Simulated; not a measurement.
# Os: response to strain

Aim: deform Os (zz strain of -3 %) and compute stress, forces and field gradients with LAPW, PAW and all-electron datasets made for the crystal.

Computed with an electronic-structure code (DFT PBE, scalar-relativistic, unless a step's input says otherwise).

## (1) The structure to begin with

The structure is hexagonal, space group P6_3/mmc (No. 194). Conventional cell: a = 2.734 Å, b = 2.734 Å, c = 4.320 Å, α = 90.00°, β = 90.00°, γ = 120.00°. Os (site symmetry -6m2) is surrounded by 12 Os at 2.68 to 2.73 Å.

Coordinates:

```cif
data_structure
_symmetry_space_group_name_H-M 'P 1'
_symmetry_Int_Tables_number 1
_cell_length_a 2.7341
_cell_length_b 2.7341
_cell_length_c 4.3197
_cell_angle_alpha 90.000
_cell_angle_beta 90.000
_cell_angle_gamma 120.000
_cell_volume 27.96
loop_
_atom_site_label
_atom_site_type_symbol
_atom_site_fract_x
_atom_site_fract_y
_atom_site_fract_z
_atom_site_occupancy
Os1 Os 0.33333 0.66667 0.25000 1
Os2 Os 0.66667 0.33333 0.75000 1
```

Atoms are numbered in the order of the input: Os1, Os2.

## (2) After the deformation

Space group P6_3/mmc before, P6_3/mmc after.

## (3) All-electron LAPW

input.yaml

```yaml
crystal:
  lattice:
    - [2.7340999755, 0.0, 0.0]
    - [-1.3670499878, 2.3678000353, 0.0]
    - [0.0, 0.0, 4.190109]
  atoms:
    - { symbol: Os, position: [0.3333333333, 0.6666666667, 0.25] }
    - { symbol: Os, position: [0.6666666667, 0.3333333333, 0.75] }
kpoints:
  mp_grid: { grid: [15, 15, 9] }
  band_path:
    path:
      - [0.0, 0.0, 0.0]
      - [0.5, 0.0, 0.0]
      - [0.3333333333, 0.3333333333, 0.0]
      - [0.0, 0.0, 0.0]
      - [0.0, 0.0, 0.5]
      - [0.5, 0.0, 0.5]
      - [0.3333333333, 0.3333333333, 0.5]
      - [0.0, 0.0, 0.5]
      - [0.5, 0.0, 0.5]
    npoints: 5
scf:
  occupations: { method: fermi_dirac, width: 0.05 }
hamiltonian:
  xc: pbe
  pseudopotentials: { kind: all_electron, lapw: { basis_error: 0.0005 } }
output:
  forces: true
  stress: true
  eigenvalues: true
```

Launch:

```sh
$ dft run input.yaml --threads 1 --pin off --max-ram 3072MiB --backend cpu --events-out ev --progress --plain --runs-dir out
```

Standard output, shortened:

```text
LAPW: plane waves up to 9.369 Å⁻¹, error target 5.0e-4 eV per atom; small_component_spin mean_spin; Os in spheres of 1.312 Å, 46 of its electrons in bands, Dirac shells []
[...]
Pseudopotentials: kind: all_electron
Pseudopotential: Os, LAPW, valence charge 46, Koelling and Harmon's equation, gaussian nucleus
Functional definition: PBE
[...]
Crystal: 2 atoms, lattice volume = 27.126 Å³
Basis set: ecut = 334.40002771811555 eV, 379 PW (Γ), exchange–correlation at level 2
Bands: 56, of which v1, the nominal top of the filled ones, is band 46 counted from 1 (45 counted from 0)
Symmetry: 24 space group operations
Space group: P63/mmc (ITA 194), of the structure as read, at distance tolerance 3.0e-5 Å
k-points: 135 of 2025
[...]
SCF iter   1: F=—  HF=-938851.987078 eV  |F-HF|=—  |Δ(HF+E_count)|=         —  Δρ=3.10e-2  dr2=1.12e-1  ethr=1.22e-4  ⟨swp⟩=3.0  Hψ=46591  notcnv=0
[...]
SCF iter   9: F=-938851.696857 eV  HF=-938851.696857 eV  |F-HF|=1.28e-9  |Δ(HF+E_count)|=   1.49e-8  Δρ=5.18e-6  dr2=5.64e-9  ethr=1.10e-10  ⟨swp⟩=2.0  Hψ=21909  notcnv=0
[...]
NSCF: frozen V_eff on 41 k-points
SCF converged after 9 iterations
Free energy (F): -938851.696857 eV
[...]
E sigma→0 (E₀):  -938851.691953 eV
Entropy (-TS):   -0.009808 eV (-4.904 meV/atom)
Fermi energy:    33.911996 eV
[...]
--- Forces (eV/Å), atoms counted from 1 ---
  atom   1  Os    -0.00000000    -0.00000000    -0.00000000
  atom   2  Os     0.00000000     0.00000000     0.00000000
[...]
--- Stress (GPa, compression-positive) ---
       16.717682       0.000000      -0.000000
        0.000000      16.717682      -0.000000
       -0.000000      -0.000000      38.996544
  P = ⅓ Tr σ = 24.1440 GPa (241.440 kbar)
--- Band table (eV; the first three rows and the last of 135) ---
[...]
```

Wall time 43 s (1 thread of Intel Xeon 6975P-C (Granite Rapids), shared host); peak memory 0.76 GiB.

Result: pressure 24.14 GPa; no gap.

## (4) PAW on the default files

input.yaml

```yaml
crystal:
  lattice:
    - [2.7340999755, 0.0, 0.0]
    - [-1.3670499878, 2.3678000353, 0.0]
    - [0.0, 0.0, 4.190109]
  atoms:
    - { symbol: Os, position: [0.3333333333, 0.6666666667, 0.25] }
    - { symbol: Os, position: [0.6666666667, 0.3333333333, 0.75] }
kpoints:
  mp_grid: { grid: [15, 15, 9] }
scf:
  occupations: { method: fermi_dirac, width: 0.05 }
hamiltonian:
  xc: pbe
  pseudopotentials: { kind: paw }
output:
  forces: true
  stress: true
  eigenvalues: true
  efg: { contact_densities: true }
  write_density: true
  write_potential: true
  elf: true
  volumetric_format: npy
```

Launch:

```sh
$ dft run input.yaml --threads 1 --pin off --max-ram 3072MiB --backend cpu --events-out ev --progress --plain --runs-dir out
```

Standard output, shortened:

```text
Os: output.efg is read without spin–orbit coupling, which moves field gradients at and beside such atoms by some per cent and up to a factor of two; PAW files take it under magnetization.noncollinear and magnetization.spin_orbit
[...]
Pseudopotentials: kind: paw
Pseudopotential: Os, paw, valence charge 16, recommended cutoff 420 eV (normal)
[... 1 set-up line as earlier in the session ...]
[...]
Crystal: 2 atoms, lattice volume = 27.126 Å³
Basis set: ecut = 420 eV, 537 PW (Γ), exchange–correlation on 40×40×60 points (8 copies of the dense FFT grid, shifted against one another)
Bands: 20, of which v1, the nominal top of the filled ones, is band 16 counted from 1 (15 counted from 0)
[... 2 set-up lines as earlier in the session ...]
k-points: 135 of 2025
[...]
  atom   2  Os     0.00000000     0.00000000     0.00000000
[...]
--- Stress (GPa, compression-positive) ---
       16.760109       0.000000       0.000000
        0.000000      16.760109      -0.000000
        0.000000      -0.000000      39.074307
  P = ⅓ Tr σ = 24.1982 GPa (241.982 kbar)
--- PAW observables at the nuclei: V_zz in 10²¹ V/m², potentials from the cell's mean, atoms counted from 1 ---
  atom   1  Os V_zz =   -11.152829   η = 0.0000   by run symmetry: allowed
            electrostatic potential = -15471.314612 V   contact ρ = 10311570.557438 e/Å³
  atom   2  Os V_zz =   -11.152829   η = 0.0000   by run symmetry: allowed
            electrostatic potential = -15471.314612 V   contact ρ = 10311570.557438 e/Å³
--- Band table (eV; the first three rows and the last of 135) ---
  k-point 0: bands = ["-59.6510", "-59.4992", "-19.7966", "-18.7574", "-18.7574", "-18.5269", "-18.5269", "-18.4108", "15.7721", "18.9161", "23.7348", "23.7348", "24.4274", "24.7152", "24.7152", "25.0659", "25.0659", "27.3933", "28.7510", "28.7510"]
[...]
```

Run time: 2.8 s. Hardware: 1 thread of Intel Xeon 6975P-C (Granite Rapids), shared host; peak memory 0.44 GiB.

Result: pressure 24.20 GPa; no gap; Vzz Os1 -11.15 (η = 0.00) (10²¹ V/m²).

Density in a lattice plane of the grid's cell (edges 2.73 and 4.19 Å, at 0.333 of the third edge), which holds Os.

Ten even steps from '0' (0.36 e/Å³) to '9' (7.90 e/Å³):
```
0000000001111000
0000000123443210
0000001246887531
0000001479999752
0000002479999852
0000001479999752
0000001246787531
0000000123443210
0000000001111100
0000000000000000
0000000000000000
0000000000000000
0011000000000000
0111110000000000
0122110000000000
0111110000000000
0011000000000000
0000000000000000
0000000000000000
0000000000000000
```
Columns run along the first of these edges and rows up along the second, over one cell in 16 and 20 even steps from the bottom left corner. Atoms in the plane (fractional): Os at (0.67, 0.75).

ELF in the same plane.

Values, 12 rows by 8 columns:
```
0.29 0.35 0.33 0.30 0.45 0.55 0.53 0.38
0.30 0.35 0.31 0.40 0.67 0.62 0.65 0.60
0.35 0.35 0.32 0.47 0.68 0.38 0.49 0.66
0.30 0.35 0.31 0.40 0.69 0.64 0.67 0.61
0.29 0.35 0.33 0.30 0.44 0.55 0.52 0.38
0.35 0.30 0.32 0.35 0.31 0.28 0.28 0.33
0.29 0.25 0.26 0.32 0.37 0.35 0.36 0.36
0.30 0.39 0.38 0.30 0.30 0.34 0.34 0.29
0.35 0.48 0.46 0.33 0.27 0.31 0.31 0.27
0.30 0.39 0.38 0.30 0.30 0.34 0.34 0.29
0.29 0.25 0.26 0.32 0.37 0.35 0.36 0.36
0.37 0.31 0.32 0.36 0.30 0.25 0.26 0.32
```
Columns run along the first of these edges and rows up along the second, over one cell in 8 and 12 even steps from the bottom left corner. Atoms in the plane (fractional): Os at (0.67, 0.75).

Both are smooth fields of the valence electrons: close to the nuclei they are not physical.

## (5) Datasets made for this crystal

input.yaml, as its differences from that of step 4:

```diff
@@ -14,3 +14,3 @@
   xc: pbe
-  pseudopotentials: { kind: paw }
+  pseudopotentials: { kind: all_electron, datasets: crystal }
 output:
@@ -20,5 +20 @@
   efg: { contact_densities: true }
-  write_density: true
-  write_potential: true
-  elf: true
-  volumetric_format: npy
```

Launch:

```sh
$ dft run input.yaml --threads 1 --pin off --max-ram 3072MiB --backend cpu --events-out ev --progress --plain --runs-dir out
```

Standard output, shortened:

```text
[...]
band count auto-derived: 13 (N_el = 16.0; filled up to band 8; 12 by the electrons, moments and atoms)
Os: output.efg is read without spin–orbit coupling, which moves field gradients at and beside such atoms by some per cent and up to a factor of two; PAW files take it under magnetization.noncollinear and magnetization.spin_orbit
[...]
[... 1 set-up line as earlier in the session ...]
Pseudopotential: Os, paw, valence charge 30, recommended cutoff 340 eV (normal), Koelling and Harmon's equation, gaussian nucleus
[... 1 set-up line as earlier in the session ...]
[...]
Crystal: 2 atoms, lattice volume = 27.126 Å³
Basis set: ecut = 340 eV, 391 PW (Γ), exchange–correlation on 36×36×54 points (8 copies of the dense FFT grid, shifted against one another)
Bands: 13, of which v1, the nominal top of the filled ones, is band 8 counted from 1 (7 counted from 0)
[... 1 set-up line as earlier in the session ...]
[...]
  atom   1  Os     0.00000000    -0.00000000    -0.00000000
  atom   2  Os     0.00000000     0.00000000     0.00000000
[...]
--- Stress (GPa, compression-positive) ---
       16.717954       0.000000       0.000000
        0.000000      16.717954      -0.000000
        0.000000      -0.000000      38.996390
  P = ⅓ Tr σ = 24.1441 GPa (241.441 kbar)
  It holds what live shells' own plane waves past their cutoff add
--- PAW observables at the nuclei: V_zz in 10²¹ V/m², potentials from the cell's mean, atoms counted from 1 ---
  atom   1  Os V_zz =   -11.214009   η = 0.0000   by run symmetry: allowed
            electrostatic potential = -15471.195587 V   contact ρ = 10306082.059353 e/Å³
  atom   2  Os V_zz =   -11.214009   η = 0.0000   by run symmetry: allowed
            electrostatic potential = -15471.195587 V   contact ρ = 10306082.059353 e/Å³
--- Band table (eV; the first three rows and the last of 135) ---
  k-point 0: bands = ["22.7057", "25.8443", "30.6605", "30.6605", "31.3541", "31.6403", "31.6403", "31.9916", "31.9916", "34.3198", "35.6738"]
[...]
```

Wall time 10 s (1 thread of Intel Xeon 6975P-C (Granite Rapids), shared host); peak memory 0.66 GiB.

This run gives: pressure 24.14 GPa; no gap; Vzz Os1 -11.21 (η = 0.00) (10²¹ V/m²).

## (6) Side by side

Stress (GPa, compression positive):

| method | xx | yy | zz | yz | xz | xy |
| --- | --- | --- | --- | --- | --- | --- |
| LAPW | 16.72 | 16.72 | 39.00 | 0.00 | 0.00 | 0.00 |
| PAW | 16.76 | 16.76 | 39.07 | 0.00 | 0.00 | 0.00 |
| crystal datasets | 16.72 | 16.72 | 39.00 | 0.00 | 0.00 | 0.00 |

| method | pressure (GPa) | Vzz Os1 (10²¹ V/m²) | SCF cycles, all passes |
| --- | --- | --- | --- |
| LAPW | 24.14 | – | 9 |
| PAW | 24.20 | -11.15 | 6 |
| crystal datasets | 24.14 | -11.21 | 8 |

## (7) What came out

| quantity | value |
| --- | --- |
| pressure | LAPW 24.14, PAW 24.20, crystal datasets 24.14 GPa |
| largest shear or deviatoric stress (LAPW) | 14.85 GPa |

**Reading.** The largest part of the stress beyond the pressure is 14.85 GPa in size, in the zz component; the atoms are carried along and not relaxed. No run of the undeformed cell stands beside it, so the pressure holds what the given cell had before the change. PAW: stress within 0.08 GPa of LAPW. Crystal datasets: stress within 0.01 GPa of LAPW. Spin-orbit coupling is left out, though the cell holds Os; in elements this heavy it can shift bands and gaps by tenths of an eV.
